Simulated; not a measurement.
# HfC: response to strain

HfC is deformed so: equal xx and yy strain of +2 %. What stress and forces result, by LAPW, PAW and all-electron datasets made for the crystal?

Method: DFT PBE, scalar-relativistic.

### 1 The system as given

The structure is cubic, space group Fm-3m (No. 225). The conventional cell has a = 4.650 Å, b = 4.650 Å, c = 4.650 Å, α = 90.00°, β = 90.00°, γ = 90.00°. Around Hf (site symmetry m-3m) lie 6 C at 2.33 Å. Around C (site symmetry m-3m) lie 6 Hf at 2.33 Å.

Structure file:

```xyz
2
Lattice="0.0000 2.3250 2.3250 2.3250 0.0000 2.3250 2.3250 2.3250 0.0000" Properties=species:S:1:pos:R:3 pbc="T T T"
Hf    2.3250    2.3250    2.3250
C     0.0000    0.0000    0.0000
```

Atoms are numbered in the order of the input: Hf1, C2.

### 2 After the deformation

Space group Fm-3m before, I4/mmm after.

### 3 All-electron LAPW

The input, input.yaml:

```yaml
crystal:
  lattice:
    - [0.0, 2.3715, 2.325]
    - [2.3715, 0.0, 2.325]
    - [2.3715, 2.3715, 0.0]
  atoms:
    - { symbol: Hf, position: [0.5, 0.5, 0.5] }
    - { symbol: C, position: [0.0, 0.0, 0.0] }
kpoints:
  mp_grid: { grid: [15, 15, 15] }
  band_path:
    path:
      - [0.0, 0.0, 0.0]
      - [0.0, 0.5, 0.5]
      - [0.25, 0.75, 0.5]
      - [0.0, 0.5, 0.0]
      - [0.0, 0.0, 0.0]
      - [0.5, 0.5, 0.0]
      - [0.38005, 0.61995, 0.0]
      - [-0.38005, 0.38005, 0.0]
      - [0.0, 0.0, 0.0]
    npoints: 5
scf:
  occupations: { method: fermi_dirac, width: 0.05 }
hamiltonian:
  xc: pbe
  pseudopotentials: { kind: all_electron, lapw: { basis_error: 0.001 } }
output:
  forces: true
  stress: true
  eigenvalues: true
```

On the command line:

```sh
$ dft run input.yaml --threads 1 --pin off --max-ram 3072MiB --backend cpu --events-out ev --progress --plain --runs-dir out
```

Log, cut to the lines that bear on the results:

```text
LAPW: plane waves up to 8.912 Å⁻¹, error target 1.0e-3 eV per atom; small_component_spin mean_spin; C in spheres of 0.956 Å, 6 of its electrons in bands, Dirac shells []; Hf in spheres of 1.369 Å, 42 of its electrons in bands, Dirac shells []
[...]
Pseudopotentials: kind: all_electron
Pseudopotential: Hf, LAPW, valence charge 42, Koelling and Harmon's equation, gaussian nucleus
Pseudopotential: C, LAPW, valence charge 6, Koelling and Harmon's equation, gaussian nucleus
Functional definition: PBE
[...]
Crystal: 2 atoms, lattice volume = 26.152 Å³
Basis set: ecut = 302.59789338528105 eV, 323 PW (Γ), exchange–correlation at level 2
Bands: 29, of which v1, the nominal top of the filled ones, is band 24 counted from 1 (23 counted from 0)
Symmetry: 16 space group operations
Space group: I4/mmm (ITA 139), of the structure as read, at distance tolerance 3.0e-5 Å
k-points: 288 of 3375
[...]
SCF iter   1: F=—  HF=-411290.918218 eV  |F-HF|=—  |Δ(HF+E_count)|=         —  Δρ=1.27e-1  dr2=6.16e0  ethr=1.28e-2  ⟨swp⟩=2.0  Hψ=49755  notcnv=0
[...]
the basis was enlarged: its passes take 196.7 KiB over the memory plan, 1 of 1 planned eigensolver slots
[...]
SCF iter  10: F=-411288.911222 eV  HF=-411288.911222 eV  |F-HF|=1.79e-8  |Δ(HF+E_count)|=   9.90e-9  Δρ=1.31e-5  dr2=4.56e-8  ethr=1.73e-9  ⟨swp⟩=2.6  Hψ=25384  notcnv=0
[...]
NSCF: frozen V_eff on 41 k-points
SCF converged after 10 iterations
Free energy (F): -411288.911222 eV
[...]
E sigma→0 (E₀):  -411288.909807 eV
Entropy (-TS):   -0.002830 eV (-1.415 meV/atom)
Fermi energy:    19.604728 eV
[...]
--- Forces (eV/Å), atoms counted from 1 ---
  atom   1  Hf     0.00000000    -0.00000000     0.00000000
  atom   2  C     -0.00000000     0.00000000    -0.00000000
[...]
--- Stress (GPa, compression-positive) ---
      -10.380719       0.000000       0.000000
        0.000000     -10.380719       0.000000
        0.000000       0.000000      -3.748814
  P = ⅓ Tr σ = -8.1701 GPa (-81.701 kbar)
--- Band table (eV; the first three rows and the last of 288) ---
[...]
```

Wall time 40 s (1 thread of Intel Xeon 6975P-C (Granite Rapids), shared host); peak memory 0.81 GiB.

Result: pressure -8.17 GPa; no gap.

### 4 PAW on the default files

The input, input.yaml:

```yaml
crystal:
  lattice:
    - [0.0, 2.3715, 2.325]
    - [2.3715, 0.0, 2.325]
    - [2.3715, 2.3715, 0.0]
  atoms:
    - { symbol: Hf, position: [0.5, 0.5, 0.5] }
    - { symbol: C, position: [0.0, 0.0, 0.0] }
kpoints:
  mp_grid: { grid: [15, 15, 15] }
scf:
  occupations: { method: fermi_dirac, width: 0.05 }
hamiltonian:
  xc: pbe
  pseudopotentials: { kind: paw }
output:
  forces: true
  stress: true
  eigenvalues: true
  efg: { contact_densities: true }
```

On the command line:

```sh
$ dft run input.yaml --threads 1 --pin off --max-ram 3072MiB --backend cpu --events-out ev --progress --plain --runs-dir out
```

Log, cut to the lines that bear on the results:

```text
Hf: output.efg is read without spin–orbit coupling, which moves field gradients at and beside such atoms by some per cent and up to a factor of two; PAW files take it under magnetization.noncollinear and magnetization.spin_orbit
[...]
Pseudopotentials: kind: paw
Pseudopotential: Hf, paw, valence charge 26, recommended cutoff 420 eV (normal)
Pseudopotential: C, paw, valence charge 4, recommended cutoff 420 eV (normal)
[... 1 set-up line as earlier in the session ...]
[...]
Crystal: 2 atoms, lattice volume = 26.152 Å³
Basis set: ecut = 420 eV, 531 PW (Γ), exchange–correlation on 48×48×48 points (8 copies of the dense FFT grid, shifted against one another)
Bands: 19, of which v1, the nominal top of the filled ones, is band 15 counted from 1 (14 counted from 0)
[... 2 set-up lines as earlier in the session ...]
k-points: 288 of 3375
[...]
  atom   1  Hf     0.00000000    -0.00000000    -0.00000000
  atom   2  C     -0.00000000     0.00000000     0.00000000
[...]
--- Stress (GPa, compression-positive) ---
      -10.440302       0.000000       0.000000
        0.000000     -10.440302       0.000000
        0.000000       0.000000      -3.793198
  P = ⅓ Tr σ = -8.2246 GPa (-82.246 kbar)
--- PAW observables at the nuclei: V_zz in 10²¹ V/m², potentials from the cell's mean, atoms counted from 1 ---
  atom   1  Hf V_zz =    -7.327575   η = 0.0000   by run symmetry: allowed
            electrostatic potential = -14183.570012 V   contact ρ = 7528564.932388 e/Å³
  atom   2  C  V_zz =    -0.263549   η = 0.0000   by run symmetry: allowed
            electrostatic potential = -426.573838 V   contact ρ = 869.087784 e/Å³
--- Band table (eV; the first three rows and the last of 288) ---
  k-point 0: bands = ["-42.0120", "-10.4819", "-10.4819", "-10.4573", "7.1490", "8.0173", "8.0258", "8.0258", "8.0368", "8.0973", "8.0973", "8.0987", "20.2635", "20.2635", "20.3538", "20.5673", "20.5673", "20.7674", "22.4000"]
[...]
```

It took 5 s on 1 thread of Intel Xeon 6975P-C (Granite Rapids), shared host; peak memory 0.53 GiB.

This run gives: pressure -8.22 GPa; no gap; Vzz Hf1 -7.33 (η = 0.00), C2 -0.26 (η = 0.00) (10²¹ V/m²).

### 5 Datasets made for this crystal

input.yaml: that of step 4 with these lines changed.

```diff
@@ -14,3 +14,3 @@
   xc: pbe
-  pseudopotentials: { kind: paw }
+  pseudopotentials: { kind: all_electron, datasets: crystal }
 output:
```

On the command line:

```sh
$ dft run input.yaml --threads 1 --pin off --max-ram 3072MiB --backend cpu --events-out ev --progress --plain --runs-dir out
```

Log, cut to the lines that bear on the results:

```text
[...]
Hf: output.efg is read without spin–orbit coupling, which moves field gradients at and beside such atoms by some per cent and up to a factor of two; PAW files take it under magnetization.noncollinear and magnetization.spin_orbit
[...]
[... 1 set-up line as earlier in the session ...]
Pseudopotential: Hf, paw, valence charge 26, recommended cutoff 400 eV (normal), Koelling and Harmon's equation, gaussian nucleus
Pseudopotential: C, paw, valence charge 4, recommended cutoff 400 eV (normal), Koelling and Harmon's equation, gaussian nucleus
[... 1 set-up line as earlier in the session ...]
[...]
Crystal: 2 atoms, lattice volume = 26.152 Å³
Basis set: ecut = 400 eV, 499 PW (Γ), exchange–correlation on 48×48×48 points (8 copies of the dense FFT grid, shifted against one another)
Bands: 19, of which v1, the nominal top of the filled ones, is band 15 counted from 1 (14 counted from 0)
[... 1 set-up line as earlier in the session ...]
[...]
  atom   1  Hf     0.00000000     0.00000000     0.00000000
  atom   2  C     -0.00000000     0.00000000     0.00000000
[...]
--- Stress (GPa, compression-positive) ---
      -10.382536       0.000000       0.000000
        0.000000     -10.382536       0.000000
        0.000000       0.000000      -3.752536
  P = ⅓ Tr σ = -8.1725 GPa (-81.725 kbar)
--- PAW observables at the nuclei: V_zz in 10²¹ V/m², potentials from the cell's mean, atoms counted from 1 ---
  atom   1  Hf V_zz =    -7.283838   η = 0.0000   by run symmetry: allowed
            electrostatic potential = -14183.540703 V   contact ρ = 7525160.181981 e/Å³
  atom   2  C  V_zz =    -0.266223   η = 0.0000   by run symmetry: allowed
            electrostatic potential = -426.618918 V   contact ρ = 869.238698 e/Å³
--- Band table (eV; the first three rows and the last of 288) ---
  k-point 0: bands = ["-41.6770", "-10.1440", "-10.1440", "-10.1203", "7.4865", "8.3479", "8.3565", "8.3565", "8.3665", "8.4275", "8.4275", "8.4290", "20.6051", "20.6051", "20.6954", "20.9028", "20.9028"]
[...]
```

It took 24 s on 1 thread of Intel Xeon 6975P-C (Granite Rapids), shared host; peak memory 0.92 GiB.

This run gives: pressure -8.17 GPa; no gap; Vzz Hf1 -7.28 (η = 0.00), C2 -0.27 (η = 0.00) (10²¹ V/m²).

### 6 Stress and forces compared

Stress (GPa, compression positive):

```
          method      xx      yy     zz    yz    xz    xy
            LAPW  -10.38  -10.38  -3.75  0.00  0.00  0.00
             PAW  -10.44  -10.44  -3.79  0.00  0.00  0.00
crystal datasets  -10.38  -10.38  -3.75  0.00  0.00  0.00
```

```
          method  pressure (GPa)  Vzz Hf1 (10²¹ V/m²)  Vzz C2 (10²¹ V/m²)  SCF cycles, all passes
            LAPW           -8.17                    –                   –                      10
             PAW           -8.22                -7.33               -0.26                       6
crystal datasets           -8.17                -7.28               -0.27                      10
```

### 7 Results

| quantity | value |
| --- | --- |
| pressure | LAPW -8.17, PAW -8.22, crystal datasets -8.17 GPa |
| largest shear or deviatoric stress (LAPW) | 4.42 GPa |

**Reading.** The largest part of the stress beyond the pressure is 4.42 GPa in size, in the zz component; the atoms are carried along and not relaxed. No run of the undeformed cell stands beside it, so the pressure holds what the given cell had before the change. PAW: stress within 0.06 GPa of LAPW. Crystal datasets: stress within 0.01 GPa of LAPW. Spin-orbit coupling is left out, though the cell holds Hf; in elements this heavy it can shift bands and gaps by tenths of an eV.
